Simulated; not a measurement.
**Molecular dynamics of Li₃H₁₂O₈, charge -1**

input.yaml

```yaml
crystal:
  lattice:
    - [3.7587, -4.2126, 0.0]
    - [3.7587, 4.2126, 0.0]
    - [-2.257718, 0.0, 6.103406]
  atoms:
    - { symbol: Li, position: [0.61202862, 0.36921183, 0.23576617] }
    - { symbol: Li, position: [0.43742475, 0.77923056, 0.33281489] }
    - { symbol: H, position: [0.73349054, 0.34953405, -0.12945316] }
    - { symbol: H, position: [0.7345383, -0.01834488, 0.39110666] }
    - { symbol: H, position: [0.12790216, 0.72681011, 0.48906506] }
    - { symbol: H, position: [0.28010755, 1.03471608, 0.11061737] }
    - { symbol: H, position: [0.14230416, 0.3342884, 0.20613499] }
    - { symbol: H, position: [0.91185341, 0.73537536, 0.26726389] }
    - { symbol: O, position: [0.65952797, 0.23456708, -0.07306218] }
    - { symbol: O, position: [0.27710055, 0.83609119, 0.05351412] }
    - { symbol: O, position: [0.27918119, 0.27084012, 0.15448717] }
    - { symbol: O, position: [0.76341941, 0.67916889, 0.30040193] }
    - { symbol: Li, position: [0.44897381, 0.69402935, 0.80739238] }
    - { symbol: H, position: [0.89208947, 0.22943079, 0.53133919] }
    - { symbol: H, position: [0.69852251, 0.09000648, 0.87563788] }
    - { symbol: H, position: [0.10547037, 0.75447189, 0.98050059] }
    - { symbol: H, position: [0.24918784, 1.14831582, 0.66810271] }
    - { symbol: H, position: [0.19887875, 0.3654833, 0.86208979] }
    - { symbol: H, position: [0.82615234, 0.68632359, 0.70938776] }
    - { symbol: O, position: [0.71251566, 0.16722007, 0.40692477] }
    - { symbol: O, position: [0.29215267, 0.76665362, 0.55796542] }
    - { symbol: O, position: [0.15455356, 0.26916219, 0.69766322] }
    - { symbol: O, position: [0.80230591, 0.66643922, 0.84986837] }
total_charge: -1
basis:
  ecutwfc: 420.0
kpoints:
  mp_grid: { grid: [2, 2, 2] }
hamiltonian:
  xc: pbe
  dispersion: d3bj
scf:
  occupations: { method: fermi_dirac, width: 0.05 }
  lower_state_search: "off"
md:
  timestep: 0.5
  n_steps: 400
  ensemble: nvt_langevin
  temperature: 1920.0
  initial_velocities: maxwell_boltzmann
  seed: 86411
  friction: 0.01
```

Launched with:

```bash
$ dft run input.yaml --threads 1 --pin off --max-ram 3072MiB --backend cpu --events-out ev --progress --plain --runs-dir out
```

It goes on from the last frame of an earlier run, with new velocities.

Output, in part (step lines):

```
md step     0: t =     0.00 fs  T =  1836.5 K  F+E_penalty+E_count = -5349.71983191 eV  E_kin = 5.459942 eV  (10 SCF iters)
[... lines left out ...]
```

The steps, from the saved trajectory:

```
time (fs)  T (K)  potential energy less start (eV)
      0.0   1837                             0.000
      6.5   1567                             1.201
     13.0   1645                             1.807
     19.5   1876                             1.852
     26.0   1758                             1.587
     32.5   1384                             3.104
     39.0   1670                             2.013
     45.5   1630                             2.363
     52.0   1383                             3.003
     58.5   1547                             2.532
     65.0   1536                             3.313
     71.5   1167                             4.745
     78.0   1502                             4.387
     84.5   1326                             4.735
     91.0   1586                             3.971
     97.5   1416                             3.992
    104.0   1772                             3.124
    110.5   1858                             2.337
    117.0   1569                             2.512
    123.5   1453                             2.691
    130.0   1645                             2.548
    136.5   1582                             1.955
    143.0   1532                             2.104
    149.5    993                             3.436
    156.0   1369                             2.772
    162.5   1441                             2.548
    169.0   1512                             3.310
    175.5   1232                             4.117
    182.0   1223                             4.268
    188.5   1898                             3.049
    195.0   1766                             3.449
```

All steps were run. The mean temperature of the second half is 21 % below the set value. A run of 0.2 ps of so small a system gives no equilibrium averages. Limits of this set-up: coarse k mesh, charged cell in a uniform background, uncorrected.

Mean squared displacements from the first frame to the last, about the centre of mass: Li 0.45 Å², H 2.27 Å², O 0.54 Å².

Last frame:

```xyz
23
Lattice="3.7587 -4.2126 0.0000 3.7587 4.2126 0.0000 -2.2577 0.0000 6.1034" Properties=species:S:1:pos:R:3
Li 2.201 -1.475 1.683
Li 3.462 0.948 2.668
H 3.598 -3.101 -0.192
H 1.551 -3.648 3.116
H 2.744 2.606 4.961
H 2.542 3.018 0.025
H 1.341 -0.340 2.861
H 5.186 -1.180 2.811
O 3.324 -2.757 0.673
O 3.157 2.265 0.726
O 1.629 0.006 1.833
O 4.784 -0.342 2.458
Li 2.007 0.368 4.894
H 1.899 -1.900 3.652
H 1.880 -3.415 7.117
H 0.439 1.391 7.165
H 3.167 4.629 3.230
H 0.228 1.552 4.177
H 4.563 -0.600 4.739
O 1.270 -2.512 3.415
O 2.416 2.432 4.067
O 0.007 0.565 4.024
O 3.930 -0.296 5.437
```

Run time: 24 min on 1 thread of Arm Neoverse V1, on a shared host, peak memory 0.47 GiB.
